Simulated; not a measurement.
# Mg: stress in a strained cell

Aim: deform Mg (zz strain of -3 %) and compute stress, forces and field gradients with LAPW, PAW and all-electron datasets made for the crystal.

Computed with an electronic-structure code (DFT PBEsol, scalar-relativistic, unless a step's input says otherwise).

### Step 1. The starting structure

The structure is cubic, space group Im-3m (No. 229). Conventional cell: a = 2.953 Å, b = 2.953 Å, c = 2.953 Å, α = 90.00°, β = 90.00°, γ = 90.00°. Mg (site symmetry m-3m) is surrounded by 8 Mg at 2.56 Å.

Structure file:

```cif
data_structure
_symmetry_space_group_name_H-M 'P 1'
_symmetry_Int_Tables_number 1
_cell_length_a 2.5574
_cell_length_b 2.5574
_cell_length_c 2.5574
_cell_angle_alpha 109.471
_cell_angle_beta 109.471
_cell_angle_gamma 109.471
_cell_volume 12.88
loop_
_atom_site_label
_atom_site_type_symbol
_atom_site_fract_x
_atom_site_fract_y
_atom_site_fract_z
_atom_site_occupancy
Mg1 Mg 0.00000 0.00000 0.00000 1
```

### Step 2. The deformed structure

Space group Im-3m before, I4/mmm after.

### Step 3. All-electron LAPW

The input, input.yaml:

```yaml
crystal:
  lattice:
    - [-1.4765, 1.4765, 1.432205]
    - [1.4765, -1.4765, 1.432205]
    - [1.4765, 1.4765, -1.432205]
  atoms:
    - { symbol: Mg, position: [0.0, 0.0, 0.0] }
kpoints:
  mp_grid: { grid: [16, 16, 16] }
  band_path:
    path:
      - [0.0, 0.0, 0.0]
      - [0.0, 0.0, 0.5]
      - [-0.5, 0.5, 0.5]
      - [0.0, 0.0, 0.0]
      - [0.485225, 0.485225, -0.485225]
      - [-0.485225, 0.514775, 0.485225]
      - [-0.5, 0.5, 0.5]
      - [0.0, 0.0, 0.5]
      - [0.25, 0.25, 0.25]
    npoints: 5
scf:
  occupations: { method: fermi_dirac, width: 0.05 }
hamiltonian:
  xc: pbesol
  pseudopotentials: { kind: all_electron, lapw: { basis_error: 0.00025 } }
output:
  forces: true
  stress: true
  eigenvalues: true
```

Command:

```
$ dft run input.yaml --threads 1 --pin off --max-ram 3072MiB --backend cpu --events-out ev --progress --plain --runs-dir out
```

The log of the run, cut to the lines that bear on the results:

```text
LAPW: plane waves up to 8.004 Å⁻¹, error target 2.5e-4 eV per atom; small_component_spin mean_spin; Mg in spheres of 1.266 Å, 10 of its electrons in bands, Dirac shells []
[...]
Pseudopotentials: kind: all_electron
Pseudopotential: Mg, LAPW, valence charge 10, Koelling and Harmon's equation, gaussian nucleus
Functional definition: PBEsol
[...]
Crystal: 1 atoms, lattice volume = 12.489 Å³
Basis set: ecut = 244.0906678449346 eV, 103 PW (Γ), exchange–correlation at level 2
Bands: 9, of which v1, the nominal top of the filled ones, is band 5 counted from 1 (4 counted from 0)
Symmetry: 16 space group operations
Space group: I4/mmm (ITA 139), of the structure as read, at distance tolerance 2.3e-5 Å
k-points: 349 of 4096
[...]
SCF iter   1: F=—  HF=-5438.343044 eV  |F-HF|=—  |Δ(HF+E_count)|=         —  Δρ=1.52e-2  dr2=1.76e-2  ethr=1.76e-4  ⟨swp⟩=3.3  Hψ=25150  notcnv=0
[...]
SCF iter   5: F=-5438.324076 eV  HF=-5438.324076 eV  |F-HF|=2.86e-9  |Δ(HF+E_count)|=   3.53e-7  Δρ=2.03e-6  dr2=2.41e-10  ethr=6.70e-10  ⟨swp⟩=2.1  Hψ=7876  notcnv=0
[...]
NSCF: frozen V_eff on 41 k-points
SCF converged after 5 iterations
Free energy (F): -5438.324076 eV
[...]
E sigma→0 (E₀):  -5438.323044 eV
Entropy (-TS):   -0.002065 eV (-2.065 meV/atom)
Fermi energy:    11.785318 eV
[...]
--- Forces (eV/Å), atoms counted from 1 ---
  atom   1  Mg     0.00000000     0.00000000     0.00000000
[...]
--- Stress (GPa, compression-positive) ---
       66.343635       0.000000       0.000000
        0.000000      66.343635      -0.000000
        0.000000      -0.000000      68.972584
  P = ⅓ Tr σ = 67.2200 GPa (672.200 kbar)
--- Band table (eV; the first three rows and the last of 349) ---
  k-point 0: bands = ["-63.4999", "-30.2917", "-30.2917", "-30.2891", "1.7937", "28.8452", "29.7644", "29.7644", "31.7794"]
[...]
```

Wall time 13 s (1 thread of Arm Neoverse V1, shared host); peak memory 0.33 GiB.

In short: pressure 67.22 GPa; no gap.

### Step 4. Frozen-core PAW

The input, input.yaml:

```yaml
crystal:
  lattice:
    - [-1.4765, 1.4765, 1.432205]
    - [1.4765, -1.4765, 1.432205]
    - [1.4765, 1.4765, -1.432205]
  atoms:
    - { symbol: Mg, position: [0.0, 0.0, 0.0] }
kpoints:
  mp_grid: { grid: [16, 16, 16] }
scf:
  occupations: { method: fermi_dirac, width: 0.05 }
hamiltonian:
  xc: pbesol
  pseudopotentials: { kind: paw }
output:
  forces: true
  stress: true
  eigenvalues: true
  efg: { contact_densities: true }
  write_density: true
  write_potential: true
  elf: true
  volumetric_format: npy
```

Command:

```
$ dft run input.yaml --threads 1 --pin off --max-ram 3072MiB --backend cpu --events-out ev --progress --plain --runs-dir out
```

The log of the run, cut to the lines that bear on the results:

```text
[...]
Pseudopotentials: kind: paw
Pseudopotential: Mg, paw, valence charge 10, recommended cutoff 420 eV (normal)
Functional definition: PBEsol
[...]
Crystal: 1 atoms, lattice volume = 12.489 Å³
Basis set: ecut = 420 eV, 241 PW (Γ), exchange–correlation on 36×36×36 points (8 copies of the dense FFT grid, shifted against one another)
Bands: 9, of which v1, the nominal top of the filled ones, is band 5 counted from 1 (4 counted from 0)
Symmetry: 16 space group operations
Space group: I4/mmm (ITA 139), of the structure as read, at distance tolerance 2.3e-5 Å
k-points: 349 of 4096
[...]
SCF iter   1: F=—  HF=-1910.728317 eV  |F-HF|=—  |Δ(HF+E_count)|=         —  Δρ=3.42e-3  dr2=4.57e-4  ethr=1.77e-3  ⟨swp⟩=5.1  Hψ=21661  notcnv=0
[...]
SCF iter   6: F=-1910.727539 eV  HF=-1910.727539 eV  |F-HF|=2.05e-12  |Δ(HF+E_count)|=  3.48e-10  Δρ=1.57e-7  dr2=1.06e-12  ethr=1.97e-12  ⟨swp⟩=4.0  Hψ=13395  notcnv=0
[...]
SCF converged after 6 iterations
Free energy (F): -1910.727539 eV
[...]
E sigma→0 (E₀):  -1910.726506 eV
Entropy (-TS):   -0.002067 eV (-2.067 meV/atom)
Fermi energy:    12.267908 eV
[...]
--- Forces (eV/Å), atoms counted from 1 ---
  atom   1  Mg     0.00000000     0.00000000     0.00000000
[...]
--- Stress (GPa, compression-positive) ---
       66.343166       0.000000       0.000000
        0.000000      66.343166      -0.000000
        0.000000       0.000000      68.966139
  P = ⅓ Tr σ = 67.2175 GPa (672.175 kbar)
--- PAW observables at the nuclei: V_zz in 10²¹ V/m², potentials from the cell's mean, atoms counted from 1 ---
  atom   1  Mg V_zz =    -0.186962   η = 0.0000   by run symmetry: allowed
            electrostatic potential = -1105.910259 V   contact ρ = 7768.410873 e/Å³
--- Band table (eV; the first three rows and the last of 349) ---
  k-point 0: bands = ["-62.9675", "-29.7497", "-29.7497", "-29.7469", "2.2750", "29.3631", "30.2851", "30.2851", "32.2891"]
[...]
```

Run time: 4.1 s. Hardware: 1 thread of Arm Neoverse V1, shared host; peak memory 0.31 GiB.

Read from it: pressure 67.22 GPa; no gap; Vzz Mg -0.19 (η = 0.00) (10²¹ V/m²).

The fields are shown in the conventional cell of this run's space group, carried over from its grid by interpolation.

Density in a lattice plane of the grid's cell (edges 2.95 and 2.86 Å, at 0.000 of the third edge), which holds Mg.

Ten even steps from '0' (0.19 e/Å³) to '9' (31.38 e/Å³):
```
865210000000000000001256
543100000000000000000134
221000000000000000000012
000000000000000000000000
000000000000000000000000
000000000000000000000000
000000000000000000000000
000000000000000000000000
000000000000000000000000
000000000000000000000000
000000000000000000000000
000000000000000000000000
000000000000000000000000
000000000000000000000000
000000000000000000000000
000000000000000000000000
221000000000000000000012
543100000000000000000134
865210000000000000001256
986310000000000000001368
```
Columns run along the first of these edges and rows up along the second, over one cell in 24 and 20 even steps from the bottom left corner. Atoms in the plane (fractional): Mg at (0.00, 0.00).

ELF in the same plane.

Values, 12 rows by 12 columns:
```
0.27 0.36 0.35 0.12 0.18 0.50 0.64 0.50 0.18 0.11 0.35 0.36
0.38 0.36 0.22 0.08 0.28 0.57 0.66 0.57 0.28 0.08 0.22 0.36
0.20 0.16 0.11 0.19 0.45 0.62 0.66 0.62 0.45 0.19 0.11 0.16
0.14 0.17 0.27 0.45 0.59 0.65 0.66 0.65 0.59 0.45 0.27 0.17
0.46 0.49 0.56 0.63 0.65 0.65 0.64 0.65 0.65 0.63 0.56 0.49
0.63 0.64 0.66 0.67 0.66 0.64 0.63 0.64 0.66 0.67 0.66 0.64
0.46 0.49 0.56 0.63 0.65 0.65 0.64 0.65 0.65 0.63 0.56 0.49
0.14 0.17 0.27 0.45 0.59 0.65 0.66 0.65 0.59 0.45 0.27 0.17
0.20 0.16 0.11 0.19 0.45 0.62 0.66 0.62 0.45 0.19 0.11 0.16
0.38 0.36 0.22 0.08 0.28 0.57 0.66 0.57 0.28 0.08 0.22 0.36
0.27 0.36 0.35 0.11 0.18 0.50 0.64 0.50 0.18 0.12 0.35 0.36
0.19 0.28 0.38 0.14 0.15 0.48 0.63 0.48 0.15 0.14 0.38 0.28
```
Columns run along the first of these edges and rows up along the second, over one cell in 12 and 12 even steps from the bottom left corner. Atoms in the plane (fractional): Mg at (0.00, 0.00).

Both are smooth fields of the valence electrons: close to the nuclei they are not physical.

Outside the cores ELF peaks at 0.67 between the atoms, 1.5 Å from Mg.

### Step 5. All-electron PAW on datasets made for the crystal

input.yaml: that of step 4 with these lines changed.

```diff
@@ -13,3 +13,3 @@
   xc: pbesol
-  pseudopotentials: { kind: paw }
+  pseudopotentials: { kind: all_electron, datasets: crystal }
 output:
@@ -19,5 +19 @@
   efg: { contact_densities: true }
-  write_density: true
-  write_potential: true
-  elf: true
-  volumetric_format: npy
```

Command:

```
$ dft run input.yaml --threads 1 --pin off --max-ram 3072MiB --backend cpu --events-out ev --progress --plain --runs-dir out
```

The log of the run, cut to the lines that bear on the results:

```text
[...]
Pseudopotentials: kind: all_electron
Pseudopotential: Mg, paw, valence charge 10, recommended cutoff 160 eV (normal), Koelling and Harmon's equation, gaussian nucleus
Functional definition: PBEsol
[...]
Crystal: 1 atoms, lattice volume = 12.489 Å³
Basis set: ecut = 160 eV, 55 PW (Γ), exchange–correlation on 24×24×24 points (8 copies of the dense FFT grid, shifted against one another)
Bands: 5, of which v1, the nominal top of the filled ones, is band 1 counted from 1 (0 counted from 0)
Symmetry: 16 space group operations
Space group: I4/mmm (ITA 139), of the structure as read, at distance tolerance 2.3e-5 Å
k-points: 349 of 4096
[...]
SCF iter   1: F=—  HF=-5438.321828 eV  |F-HF|=—  |Δ(HF+E_count)|=         —  Δρ=2.25e-2  dr2=6.11e-2  ethr=2.98e-3  ⟨swp⟩=3.0  Hψ=10991  notcnv=0
[...]
Fermi energy:    11.785354 eV
[...]
  The terms above E_closure are by the made datasets' own strengths, without shells solved beside the bands.
--- Forces (eV/Å), atoms counted from 1 ---
  atom   1  Mg     0.00000000     0.00000000     0.00000000
[...]
--- Stress (GPa, compression-positive) ---
       66.344232      -0.000000      -0.000000
       -0.000000      66.344232      -0.000000
        0.000000       0.000000      68.972743
  P = ⅓ Tr σ = 67.2204 GPa (672.204 kbar)
  It holds what live shells' own plane waves past their cutoff add
--- PAW observables at the nuclei: V_zz in 10²¹ V/m², potentials from the cell's mean, atoms counted from 1 ---
  atom   1  Mg V_zz =    -0.196757   η = 0.0000   by run symmetry: allowed
            electrostatic potential = -1104.775142 V   contact ρ = 7772.637119 e/Å³
--- Band table (eV; the first three rows and the last of 349) ---
  k-point 0: bands = ["1.7937", "28.8455", "29.7648"]
[...]
```

Wall time 4.8 s (1 thread of Arm Neoverse V1, shared host); peak memory 0.28 GiB.

Result: pressure 67.22 GPa; no gap; Vzz Mg -0.20 (η = 0.00) (10²¹ V/m²).

### Step 6. Side by side

Stress (GPa, compression positive):

```
          method     xx     yy     zz    yz    xz    xy
            LAPW  66.34  66.34  68.97  0.00  0.00  0.00
             PAW  66.34  66.34  68.97  0.00  0.00  0.00
crystal datasets  66.34  66.34  68.97  0.00  0.00  0.00
```

```
          method  pressure (GPa)  Vzz Mg (10²¹ V/m²)  SCF cycles, all passes
            LAPW           67.22                   –                       5
             PAW           67.22               -0.19                       6
crystal datasets           67.22               -0.20                       6
```

### Step 7. Summary of results

| quantity | value |
| --- | --- |
| pressure | LAPW 67.22, PAW 67.22, crystal datasets 67.22 GPa |
| largest shear or deviatoric stress (LAPW) | 1.75 GPa |

In words: The largest part of the stress beyond the pressure is 1.75 GPa in size, in the zz component. No run of the undeformed cell stands beside it, so the pressure holds what the given cell had before the change. PAW: stress within 0.01 GPa of LAPW. Crystal datasets: stress within 0.01 GPa of LAPW.
